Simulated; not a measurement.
# SbH (singlet): correlated methods under varied settings at distance Sb1–H2 = 1.403 Å

Aim: run SbH (singlet) at one geometry under a spread of methods and options, and see what each costs and gives.

The runs use an electronic-structure code, Gaussian basis; the settings change from run to run.

22 further runs of the same task are left out: 18 that didn't finish, 4 set aside as unsound or not needed.

## 1. What is computed

The geometry derives from a PBE0/def2-TZVP stationary point (not a proven minimum). One bond is set to the value named and the two fragments are kept rigid. No spin-orbit coupling is included. Elements past krypton take def2 core potentials.

2 atoms, charge 0, spin multiplicity 1.

Atoms are counted from 1 here; the program's logs count them from 0.

Bond lengths: Sb1–H2 1.403 Å.

## 2. MRCISD+Q(relaxed)(6,7)/def2-SVP

Contents of in.yaml:

```yaml
crystal:
  periodic: [false, false, false]
  atoms:
    - {symbol: Sb, position_ang: [0.000000, 0.000000, 0.000000]}
    - {symbol: H, position_ang: [0.000000, 0.000000, 1.403000]}
basis:
  gaussian: {orbitals: def2-SVP}
correlation: {method: fic_mrcisd_q_relaxed, electrons: outside_noble_gas, active_space: {window: {electrons: 6, orbitals: 7}}}
scf: {lower_state_search: light}
```

Run with:

```bash
> dft run in.yaml --threads 1 --pin off --events-out ev --progress --plain --max-ram 2393MiB
```

The program printed:

```text
Functional definition: HF
  name "HF"
  cite "Fock, Z. Phys. 61, 126 (1930) doi:10.1007/BF01340294"
  parent pbe
  exchange = exact_x
  correlation = 0
385 factors; integrals over basis functions are off by at most 6.1e-4 eV
mean field evaluation 1: about -6523.0571 eV, gradient 6.2e0 eV
mean field evaluation 2: about -6523.0607 eV, gradient 6.2e0 eV
mean field evaluation 4: about -6523.2482 eV, gradient 3.8e-1 eV
mean field evaluation 8: about -6523.2486 eV, gradient 7.3e-4 eV
mean field evaluation 16: about -6523.2486 eV, gradient 2.9e-7 eV
mean field -6523.24857244 eV, -239.7249634203 hartree, gradient 8.8e-6 eV, S^2 0.000000; 2 other end points of the search recorded, 0 dependent functions left out; unrestricted orbitals would lower it
reference -6523.24857244 eV, -239.7249634203 hartree; 12, 12 occupied and 19, 19 virtual orbitals, 385 factors
state -6524.86545584 eV, -239.7843827894 hartree
contracted CI cycle   1: correlation -0.00000000 eV, -0.0000000000 hartree, residual 8.26e0 eV
contracted CI cycle   2: correlation -1.24741851 eV, -0.0458417846 hartree, residual 1.92e0 eV
contracted CI cycle   3: correlation -1.30947264 eV, -0.0481222318 hartree, residual 5.95e-1 eV
contracted CI cycle   4: correlation -1.31525808 eV, -0.0483348431 hartree, residual 2.12e-1 eV
contracted CI cycle   5: correlation -1.31605679 eV, -0.0483641948 hartree, residual 8.04e-2 eV
contracted CI cycle   6: correlation -1.31617110 eV, -0.0483683957 hartree, residual 2.95e-2 eV
contracted CI cycle   7: correlation -1.31618716 eV, -0.0483689861 hartree, residual 1.25e-2 eV
contracted CI cycle   8: correlation -1.31618990 eV, -0.0483690868 hartree, residual 4.66e-3 eV
contracted CI cycle   9: correlation -1.31619035 eV, -0.0483691031 hartree, residual 1.83e-3 eV
contracted CI cycle  10: correlation -1.31619043 eV, -0.0483691061 hartree, residual 9.27e-4 eV
state -6524.86545584 eV, -239.7843827894 hartree; corrected -6526.22362767 eV, -239.8342946837 hartree
Total energy: -6526.22362767 eV, -239.8342946837 hartree
```

Wall time 5.5 s (1 thread of Arm Neoverse V1, shared host).

From the report: 317 determinants; active occupations 1.98, 1.97, 1.00, 1.00, 0.02, 0.02, 0.01.

## 3. CASSCF(8,4)/def2-SVP

Contents of in.yaml:

```yaml
crystal:
  periodic: [false, false, false]
  atoms:
    - {symbol: Sb, position_ang: [0.000000, 0.000000, 0.000000]}
    - {symbol: H, position_ang: [0.000000, 0.000000, 1.403000]}
basis:
  gaussian: {orbitals: def2-SVP}
hamiltonian: {pseudopotentials: {relativity: none}}
correlation: {active_space: {window: {electrons: 8, orbitals: 4}}}
accuracy: high
output: {forces: true}
```

Same command.

The program printed:

```text
Functional definition: HF
  name "HF"
  cite "Fock, Z. Phys. 61, 126 (1930) doi:10.1007/BF01340294"
  parent pbe
  exchange = exact_x
  correlation = 0
685 factors; integrals over basis functions are off by at most 2.8e-9 eV
mean field evaluation 1: about -6523.0571 eV, gradient 6.2e0 eV
mean field evaluation 2: about -6523.0606 eV, gradient 6.2e0 eV
mean field evaluation 4: about -6523.2483 eV, gradient 3.8e-1 eV
mean field evaluation 8: about -6523.2486 eV, gradient 8.0e-4 eV
mean field evaluation 16: about -6523.2503 eV, gradient 2.0e-1 eV
mean field -6523.24860538 eV, -239.7249646311 hartree, gradient 6.7e-9 eV, S^2 0.000000; 2 other end points of the search recorded, 0 dependent functions left out
reference -6523.24860538 eV, -239.7249646311 hartree; 12, 12 occupied and 19, 19 virtual orbitals, 685 factors
state -6523.24860538 eV, -239.7249646311 hartree
the calculation of the forces begins
Total energy: -6523.24860538 eV, -239.7249646311 hartree
Atom 0 at     0.000000     0.000000     0.000000 Å, force     0.000000     0.000000    -8.987762 eV/Å
Atom 1 at     0.000000     0.000000     1.403000 Å, force    -0.000000    -0.000000     8.987762 eV/Å
Dipole moment:    -0.000000    -0.000000     0.144807 e Å
```

Wall time 0.84 s (1 thread of Arm Neoverse V1, shared host).

From the report: 1 determinant; active occupations 2.00, 2.00, 2.00, 2.00. 

## 4. MP2 on UHF/def2-SVP

Contents of in.yaml:

```yaml
crystal:
  periodic: [false, false, false]
  atoms:
    - {symbol: Sb, position_ang: [0.000000, 0.000000, 0.000000]}
    - {symbol: H, position_ang: [0.000000, 0.000000, 1.403000]}
basis:
  gaussian: {orbitals: def2-SVP}
magnetization: {spin_polarized: true, initial_magnetization: 0}
correlation: {method: mp2, electrons: all}
```

The command is unchanged.

The program printed:

```text
Functional definition: HF
  name "HF"
  cite "Fock, Z. Phys. 61, 126 (1930) doi:10.1007/BF01340294"
  parent pbe
  exchange = exact_x
  correlation = 0
385 factors; integrals over basis functions are off by at most 6.1e-4 eV
mean field evaluation 1: about -6523.0432 eV, gradient 4.4e0 eV
mean field evaluation 2: about -6523.0582 eV, gradient 4.4e0 eV
mean field evaluation 4: about -6523.2481 eV, gradient 2.7e-1 eV
mean field evaluation 8: about -6523.2486 eV, gradient 1.7e-6 eV
mean field evaluation 16: about -6524.5281 eV, gradient 4.2e-2 eV
mean field evaluation 32: about -6522.9547 eV, gradient 5.2e0 eV
mean field evaluation 64: about -6524.5286 eV, gradient 2.5e-6 eV
mean field -6524.52856528 eV, -239.7720022899 hartree, gradient 1.4e-6 eV, S^2 1.021333; 7 other end points of the search recorded, 0 dependent functions left out
reference -6524.52856528 eV, -239.7720022899 hartree; 12, 12 occupied and 19, 19 virtual orbitals, 385 factors
second order -2.69934005 eV of doubles, -0.00000000 eV of singles
Total energy: -6527.22790533 eV, -239.8712012069 hartree
```

Run time: 0.54 s. Hardware: 1 thread of Arm Neoverse V1, shared host.

From the report: ⟨S²⟩ of the determinant 1.021 (pure singlet: 0.00). The determinant is far from a pure spin state, so its energy mixes those of several spin states (harmless only where they are near-degenerate, as at dissociation).

## 5. CCSD/def2-TZVP

Changes to in.yaml since step 4:

```diff
@@ -6,4 +6,5 @@
 basis:
-  gaussian: {orbitals: def2-SVP}
+  gaussian: {orbitals: def2-TZVP}
 magnetization: {spin_polarized: true, initial_magnetization: 0}
-correlation: {method: mp2, electrons: all}
+hamiltonian: {xc: {name: B3LYP}}
+correlation: {method: ccsd, electrons: valence}
```

Launched as before.

The program printed:

```text
Functional definition: B3LYP
  name "B3LYP"
  cite "Stephens, Devlin, Chabalowski & Frisch, J. Phys. Chem. 98, 11623 (1994) doi:10.1021/j100096a001"
  cite "Becke, Phys. Rev. A 38, 3098 (1988) doi:10.1103/PhysRevA.38.3098"
  cite "Lee, Yang & Parr, Phys. Rev. B 37, 785 (1988) doi:10.1103/PhysRevB.37.785"
  cite "Vosko, Wilk & Nusair, Can. J. Phys. 58, 1200 (1980) doi:10.1139/p80-159"
  parameter a0 = 0.2
  parameter ax = 0.72
  parameter ac = 0.81
  exchange = (1 - a0 - ax)*slater_x + ax*b88_x + a0*exact_x
  correlation = (1 - ac)*vwn_rpa_c + ac*lyp_c
517 factors; integrals over basis functions are off by at most 8.7e-4 eV
mean field evaluation 1: about -6552.5396 eV, gradient 8.1e0 eV
mean field evaluation 2: about -6552.5541 eV, gradient 8.1e0 eV
mean field evaluation 4: about -6552.9195 eV, gradient 1.4e0 eV
mean field evaluation 8: about -6552.9250 eV, gradient 5.1e-3 eV
mean field evaluation 16: about -6553.0710 eV, gradient 9.7e-1 eV
mean field evaluation 32: about -6552.9250 eV, gradient 8.7e-7 eV
mean field evaluation 64: about -6553.4381 eV, gradient 7.6e0 eV
mean field -6553.79020081 eV, -240.8473475611 hartree, gradient 6.2e-6 eV, S^2 1.005349; 6 other end points of the search recorded, 0 dependent functions left out
4 core orbitals not correlated: weight in the atoms' cores, before any rotation towards them, 1.000 or more for the frozen orbitals, at most 0.000 for the correlated occupied ones
reference -6524.49852697 eV, -239.7708984021 hartree; 8, 8 occupied and 44, 44 virtual orbitals, 517 factors
second order -8.64943386 eV of doubles, -0.21463202 eV of singles
cycle   1  -8.46348852 eV  change    4.0e-1 eV  update   5.8e-2
cycle   2  -8.66639612 eV  change   -2.0e-1 eV  update   2.3e-2
cycle   3  -8.68992465 eV  change   -2.4e-2 eV  update   1.6e-2
cycle   4  -8.70431053 eV  change   -1.4e-2 eV  update   1.2e-2
cycle   5  -8.71923050 eV  change   -1.5e-2 eV  update   6.6e-3
cycle   6  -8.72267463 eV  change   -3.4e-3 eV  update   1.9e-3
cycle   7  -8.72298859 eV  change   -3.1e-4 eV  update   4.0e-4
cycle   8  -8.72307523 eV  change   -8.7e-5 eV  update   9.4e-5
cycle   9  -8.72304641 eV  change    2.9e-5 eV  update   3.1e-5
cycle  10  -8.72304642 eV  change   -8.5e-9 eV  update   8.3e-6
WARN: the results are in doubt because among natural orbitals full CI differs from the method by +0.948 eV
Total energy: -6533.22157338 eV, -240.0914644452 hartree
In doubt: among natural orbitals full CI differs from the method by +0.948 eV
```

Wall time 7 s (1 thread of Arm Neoverse V1, shared host).

From the report: ⟨S²⟩ of the determinant 1.005 (pure singlet: 0.00); correlation -8.7230 eV; T1 0.009; largest double amplitude 0.18. The determinant is far from a pure spin state, so its energy mixes those of several spin states (harmless only where they are near-degenerate, as at dissociation). The orbitals are Kohn-Sham ones, so correlation energy and T1 don't compare with those on Hartree-Fock orbitals. The program marks this result as in doubt; its last lines say why.

## 6. MRCISD+Q(relaxed)(4,2)/def2-SVP

Contents of in.yaml:

```yaml
crystal:
  periodic: [false, false, false]
  atoms:
    - {symbol: Sb, position_ang: [0.000000, 0.000000, 0.000000]}
    - {symbol: H, position_ang: [0.000000, 0.000000, 1.403000]}
basis:
  gaussian: {orbitals: def2-SVP}
correlation: {method: fic_mrcisd_q_relaxed, electrons: outside_noble_gas, active_space: {window: {electrons: 4, orbitals: 2}}}
```

The command is unchanged.

The program printed:

```text
Functional definition: HF
  name "HF"
  cite "Fock, Z. Phys. 61, 126 (1930) doi:10.1007/BF01340294"
  parent pbe
  exchange = exact_x
  correlation = 0
385 factors; integrals over basis functions are off by at most 6.1e-4 eV
mean field evaluation 1: about -6523.0571 eV, gradient 6.2e0 eV
mean field evaluation 2: about -6523.0607 eV, gradient 6.2e0 eV
mean field evaluation 4: about -6523.2482 eV, gradient 3.8e-1 eV
mean field evaluation 8: about -6523.2486 eV, gradient 7.3e-4 eV
mean field evaluation 16: about -6523.2486 eV, gradient 2.9e-7 eV
mean field -6523.24857244 eV, -239.7249634203 hartree, gradient 8.8e-6 eV, S^2 0.000000; 2 other end points of the search recorded, 0 dependent functions left out; unrestricted orbitals would lower it
reference -6523.24857244 eV, -239.7249634203 hartree; 12, 12 occupied and 19, 19 virtual orbitals, 385 factors
state -6523.24857244 eV, -239.7249634203 hartree
contracted CI cycle   1: correlation 0.00000000 eV, 0.0000000000 hartree, residual 1.07e1 eV
contracted CI cycle   2: correlation -2.37214727 eV, -0.0871748043 hartree, residual 1.86e0 eV
contracted CI cycle   3: correlation -2.47203194 eV, -0.0908454982 hartree, residual 7.22e-1 eV
contracted CI cycle   4: correlation -2.49453301 eV, -0.0916723972 hartree, residual 5.62e-1 eV
contracted CI cycle   5: correlation -2.51356329 eV, -0.0923717473 hartree, residual 5.46e-1 eV
contracted CI cycle   6: correlation -2.52482500 eV, -0.0927856074 hartree, residual 2.89e-1 eV
contracted CI cycle   7: correlation -2.52794419 eV, -0.0929002356 hartree, residual 1.45e-1 eV
contracted CI cycle   8: correlation -2.52853971 eV, -0.0929221203 hartree, residual 5.70e-2 eV
contracted CI cycle   9: correlation -2.52860159 eV, -0.0929243944 hartree, residual 1.61e-2 eV
contracted CI cycle  10: correlation -2.52860608 eV, -0.0929245593 hartree, residual 3.30e-3 eV
contracted CI cycle  11: correlation -2.52860624 eV, -0.0929245655 hartree, residual 7.53e-4 eV
contracted CI cycle  12: correlation -2.52860625 eV, -0.0929245659 hartree, residual 2.74e-4 eV
contracted CI cycle  13: correlation -2.52860626 eV, -0.0929245660 hartree, residual 3.04e-4 eV
contracted CI cycle  14: correlation -2.52860626 eV, -0.0929245661 hartree, residual 1.85e-4 eV
contracted CI cycle  15: correlation -2.52860626 eV, -0.0929245661 hartree, residual 5.31e-5 eV
contracted CI cycle  16: correlation -2.52860626 eV, -0.0929245662 hartree, residual 1.48e-5 eV
state -6523.24857244 eV, -239.7249634203 hartree; corrected -6526.07372442 eV, -239.8287858406 hartree
WARN: 2 active orbitals are nearly empty or full. The corrections depend on them more than the energy does, and are more stable in an active space without them
Total energy: -6526.07372442 eV, -239.8287858406 hartree
```

It took 0.69 s on 1 thread of Arm Neoverse V1, shared host.

From the report: 1 determinant; active occupations 2.00, 2.00. 

(Part 1 of 2 ends here.)
